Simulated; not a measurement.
# ZrN: stress in a strained cell

Aim: deform ZrN (equal xx and yy strain of -1 %) and compute stress, forces and field gradients with LAPW, PAW and all-electron datasets made for the crystal.

Program: an electronic-structure code. Level of theory: DFT PBE, scalar-relativistic. These are calculated values, not measurements.

### 1 Starting point

It takes space group Fm-3m (No. 225, cubic). Conventional cell: a = 4.568 Å, b = 4.568 Å, c = 4.568 Å, α = 90.00°, β = 90.00°, γ = 90.00°. Around Zr (site symmetry m-3m) lie 6 N at 2.28 Å. N (site symmetry m-3m) has 6 Zr at 2.28 Å as nearest neighbours.

Structure file:

```cif
data_structure
_symmetry_space_group_name_H-M 'P 1'
_symmetry_Int_Tables_number 1
_cell_length_a 3.2304
_cell_length_b 3.2304
_cell_length_c 3.2304
_cell_angle_alpha 60.000
_cell_angle_beta 60.000
_cell_angle_gamma 60.000
_cell_volume 23.84
loop_
_atom_site_label
_atom_site_type_symbol
_atom_site_fract_x
_atom_site_fract_y
_atom_site_fract_z
_atom_site_occupancy
Zr1 Zr 0.00000 0.00000 0.00000 1
N1 N 0.50000 0.50000 0.50000 1
```

Atoms are numbered in the order of the input: Zr1, N2.

### 2 After the deformation

Space group Fm-3m before, I4/mmm after.

### 3 All-electron LAPW

Contents of input.yaml:

```yaml
crystal:
  lattice:
    - [0.0, 2.2613877, 2.28423]
    - [2.2613877, 0.0, 2.28423]
    - [2.2613877, 2.2613877, 0.0]
  atoms:
    - { symbol: Zr, position: [0.0, 0.0, 0.0] }
    - { symbol: "N", position: [0.5, 0.5, 0.5] }
kpoints:
  mp_grid: { grid: [9, 9, 9] }
  band_path:
    path:
      - [0.0, 0.0, 0.0]
      - [0.0, 0.5, 0.5]
      - [0.25, 0.75, 0.5]
      - [0.0, 0.5, 0.0]
      - [0.0, 0.0, 0.0]
      - [0.5, 0.5, 0.0]
      - [0.3725125, 0.6274875, 0.0]
      - [-0.3725125, 0.3725125, 0.0]
      - [0.0, 0.0, 0.0]
    npoints: 5
scf:
  occupations: { method: fermi_dirac, width: 0.01 }
hamiltonian:
  xc: pbe
  pseudopotentials: { kind: all_electron, lapw: { basis_error: 0.00025 } }
output:
  forces: true
  stress: true
  eigenvalues: true
```

Started as:

```bash
> dft run input.yaml --threads 1 --pin off --max-ram 3072MiB --backend cpu --events-out ev --progress --plain --runs-dir out
```

The program printed, cut to the lines that bear on the results:

```text
LAPW: plane waves up to 9.386 Å⁻¹, error target 2.5e-4 eV per atom; small_component_spin mean_spin; N in spheres of 1.047 Å, 7 of its electrons in bands, Dirac shells []; Zr in spheres of 1.215 Å, 30 of its electrons in bands, Dirac shells []
[...]
Pseudopotentials: kind: all_electron
Pseudopotential: Zr, LAPW, valence charge 30, Koelling and Harmon's equation, gaussian nucleus
Pseudopotential: N, LAPW, valence charge 7, Koelling and Harmon's equation, gaussian nucleus
Functional definition: PBE
[...]
Crystal: 2 atoms, lattice volume = 23.363 Å³
Basis set: ecut = 335.66814096107805 eV, 331 PW (Γ), exchange–correlation at level 2
Bands: 23, of which v1, the nominal top of the filled ones, is band 19 counted from 1 (18 counted from 0)
Symmetry: 16 space group operations
Space group: I4/mmm (ITA 139), of the structure as read, at distance tolerance 2.9e-5 Å
k-points: 75 of 729
[...]
SCF iter   1: F=—  HF=-99422.723716 eV  |F-HF|=—  |Δ(HF+E_count)|=         —  Δρ=1.20e-1  dr2=4.36e0  ethr=1.18e-2  ⟨swp⟩=2.0  Hψ=11564  notcnv=0
[...]
the basis was enlarged: its passes take 270.6 KiB over the memory plan, 1 of 1 planned eigensolver slots
[...]
SCF iter   8: F=-99420.693726 eV  HF=-99420.693726 eV  |F-HF|=5.88e-9  |Δ(HF+E_count)|=   2.25e-7  Δρ=3.82e-6  dr2=2.74e-9  ethr=1.61e-9  ⟨swp⟩=2.1  Hψ=5181  notcnv=0
[...]
NSCF: frozen V_eff on 41 k-points
SCF converged after 8 iterations
Free energy (F): -99420.693726 eV
[...]
E sigma→0 (E₀):  -99420.693498 eV
Entropy (-TS):   -0.000456 eV (-0.228 meV/atom)
Fermi energy:    20.051456 eV
[...]
--- Forces (eV/Å), atoms counted from 1 ---
  atom   1  Zr     0.00000000     0.00000000     0.00000000
  atom   2  N      0.00000000     0.00000000     0.00000000
[...]
--- Stress (GPa, compression-positive) ---
       11.294939       0.000000       0.000000
        0.000000      11.294939       0.000000
        0.000000       0.000000       7.871725
  P = ⅓ Tr σ = 10.1539 GPa (101.539 kbar)
--- Band table (eV; the first three rows and the last of 75) ---
  k-point 0: bands = ["-379.1347", "-357.2486", "-292.0175", "-292.0150", "-292.0150", "-149.1784", "-149.1756", "-149.1745", "-149.1745", "-149.1731", "-29.4295", "-7.0219", "-7.0190", "-7.0190", "3.6583", "17.3334", "17.3874", "17.3874", "19.5877", "19.6951", "19.6951", "21.6396", "21.7889"]
[...]
```

It took 18 s on 1 thread of Arm Neoverse V1, shared host; peak memory 0.39 GiB.

In short: pressure 10.15 GPa; no gap.

### 4 PAW with frozen cores

Contents of input.yaml:

```yaml
crystal:
  lattice:
    - [0.0, 2.2613877, 2.28423]
    - [2.2613877, 0.0, 2.28423]
    - [2.2613877, 2.2613877, 0.0]
  atoms:
    - { symbol: Zr, position: [0.0, 0.0, 0.0] }
    - { symbol: "N", position: [0.5, 0.5, 0.5] }
kpoints:
  mp_grid: { grid: [9, 9, 9] }
scf:
  occupations: { method: fermi_dirac, width: 0.01 }
hamiltonian:
  xc: pbe
  pseudopotentials: { kind: paw }
output:
  forces: true
  stress: true
  eigenvalues: true
  efg: { contact_densities: true }
```

Started as:

```bash
> dft run input.yaml --threads 1 --pin off --max-ram 3072MiB --backend cpu --events-out ev --progress --plain --runs-dir out
```

The program printed, cut to the lines that bear on the results:

```text
Zr: output.efg is read without spin–orbit coupling, which moves field gradients at and beside such atoms by some per cent and up to a factor of two; PAW files take it under magnetization.noncollinear and magnetization.spin_orbit
[...]
Pseudopotentials: kind: paw
Pseudopotential: Zr, paw, valence charge 12, recommended cutoff 420 eV (normal)
Pseudopotential: N, paw, valence charge 5, recommended cutoff 420 eV (normal)
Functional definition: PBE
[...]
Crystal: 2 atoms, lattice volume = 23.363 Å³
Basis set: ecut = 420 eV, 459 PW (Γ), exchange–correlation on 48×48×48 points (8 copies of the dense FFT grid, shifted against one another)
Bands: 13, of which v1, the nominal top of the filled ones, is band 9 counted from 1 (8 counted from 0)
Symmetry: 16 space group operations
Space group: I4/mmm (ITA 139), of the structure as read, at distance tolerance 2.9e-5 Å
k-points: 75 of 729
[...]
Fermi energy:    18.246109 eV
[...]
--- Forces (eV/Å), atoms counted from 1 ---
  atom   1  Zr    -0.00000000     0.00000000    -0.00000000
  atom   2  N      0.00000000    -0.00000000     0.00000000
[...]
--- Stress (GPa, compression-positive) ---
       11.258340       0.000000       0.000000
        0.000000      11.258340      -0.000000
        0.000000       0.000000       7.832618
  P = ⅓ Tr σ = 10.1164 GPa (101.164 kbar)
--- PAW observables at the nuclei: V_zz in 10²¹ V/m², potentials from the cell's mean, atoms counted from 1 ---
  atom   1  Zr V_zz =    +1.783154   η = 0.0000   by run symmetry: allowed
            electrostatic potential = -5932.179567 V   contact ρ = 490515.892794 e/Å³
  atom   2  N  V_zz =    +0.396438   η = 0.0000   by run symmetry: allowed
            electrostatic potential = -524.565934 V   contact ρ = 1414.882660 e/Å³
--- Band table (eV; the first three rows and the last of 75) ---
  k-point 0: bands = ["-31.2363", "-8.8280", "-8.8252", "-8.8252", "1.8500", "15.5276", "15.5815", "15.5815", "17.7831", "17.8904", "17.8904", "19.8365", "19.9861"]
[...]
```

It took 2.8 s on 1 thread of Arm Neoverse V1, shared host; peak memory 0.34 GiB.

In short: pressure 10.12 GPa; no gap; Vzz Zr1 1.78 (η = 0.00), N2 0.40 (η = 0.00) (10²¹ V/m²).

### 5 Datasets made for this crystal

input.yaml, as its differences from that of step 4:

```diff
@@ -14,3 +14,3 @@
   xc: pbe
-  pseudopotentials: { kind: paw }
+  pseudopotentials: { kind: all_electron, datasets: crystal }
 output:
```

Started as:

```bash
> dft run input.yaml --threads 1 --pin off --max-ram 3072MiB --backend cpu --events-out ev --progress --plain --runs-dir out
```

The program printed, cut to the lines that bear on the results:

```text
[...]
band count auto-derived: 15 (N_el = 17.0; filled up to band 9; 13 by the electrons, moments and atoms)
Zr: output.efg is read without spin–orbit coupling, which moves field gradients at and beside such atoms by some per cent and up to a factor of two; PAW files take it under magnetization.noncollinear and magnetization.spin_orbit
[...]
Pseudopotentials: kind: all_electron
Pseudopotential: Zr, paw, valence charge 12, recommended cutoff 320 eV (normal), Koelling and Harmon's equation, gaussian nucleus
Pseudopotential: N, paw, valence charge 5, recommended cutoff 320 eV (normal), Koelling and Harmon's equation, gaussian nucleus
Functional definition: PBE
[...]
Crystal: 2 atoms, lattice volume = 23.363 Å³
Basis set: ecut = 320 eV, 315 PW (Γ), exchange–correlation on 40×40×40 points (8 copies of the dense FFT grid, shifted against one another)
[...]
--- Forces (eV/Å), atoms counted from 1 ---
  atom   1  Zr    -0.00000000     0.00000000    -0.00000000
  atom   2  N      0.00000000    -0.00000000    -0.00000000
[...]
--- Stress (GPa, compression-positive) ---
       11.295793       0.000000       0.000000
        0.000000      11.295793       0.000000
        0.000000       0.000000       7.873512
  P = ⅓ Tr σ = 10.1550 GPa (101.550 kbar)
--- PAW observables at the nuclei: V_zz in 10²¹ V/m², potentials from the cell's mean, atoms counted from 1 ---
  atom   1  Zr V_zz =    +1.780692   η = 0.0000   by run symmetry: allowed
            electrostatic potential = -5932.121239 V   contact ρ = 490582.754406 e/Å³
  atom   2  N  V_zz =    +0.394710   η = 0.0000   by run symmetry: allowed
            electrostatic potential = -524.608631 V   contact ρ = 1415.145406 e/Å³
--- Band table (eV; the first three rows and the last of 75) ---
  k-point 0: bands = ["-29.4292", "-7.0215", "-7.0188", "-7.0188", "3.6582", "17.3333", "17.3873", "17.3873", "19.5878", "19.6952", "19.6952", "21.6397", "21.7890"]
[...]
```

It took 7.5 s on 1 thread of Arm Neoverse V1, shared host; peak memory 0.42 GiB.

This run gives: pressure 10.16 GPa; no gap; Vzz Zr1 1.78 (η = 0.00), N2 0.39 (η = 0.00) (10²¹ V/m²).

### 6 Stress and forces compared

Stress (GPa, compression positive):

```csv
method,xx,yy,zz,yz,xz,xy
LAPW,11.29,11.29,7.87,0.00,0.00,0.00
PAW,11.26,11.26,7.83,0.00,0.00,0.00
crystal datasets,11.30,11.30,7.87,0.00,0.00,0.00
```

| method | pressure (GPa) | Vzz Zr1 (10²¹ V/m²) | Vzz N2 (10²¹ V/m²) | SCF cycles, all passes |
| --- | --- | --- | --- | --- |
| LAPW | 10.15 | – | – | 8 |
| PAW | 10.12 | 1.78 | 0.40 | 6 |
| crystal datasets | 10.16 | 1.78 | 0.39 | 8 |

### 7 Outcome

| quantity | value |
| --- | --- |
| pressure | LAPW 10.15, PAW 10.12, crystal datasets 10.16 GPa |
| largest shear or deviatoric stress (LAPW) | 2.28 GPa |

The largest part of the stress beyond the pressure is 2.28 GPa in size, in the zz component; the atoms are carried along and not relaxed. No run of the undeformed cell stands beside it, so the pressure holds what the given cell had before the change. PAW: stress within 0.04 GPa of LAPW. Crystal datasets: stress within 0.01 GPa of LAPW. 
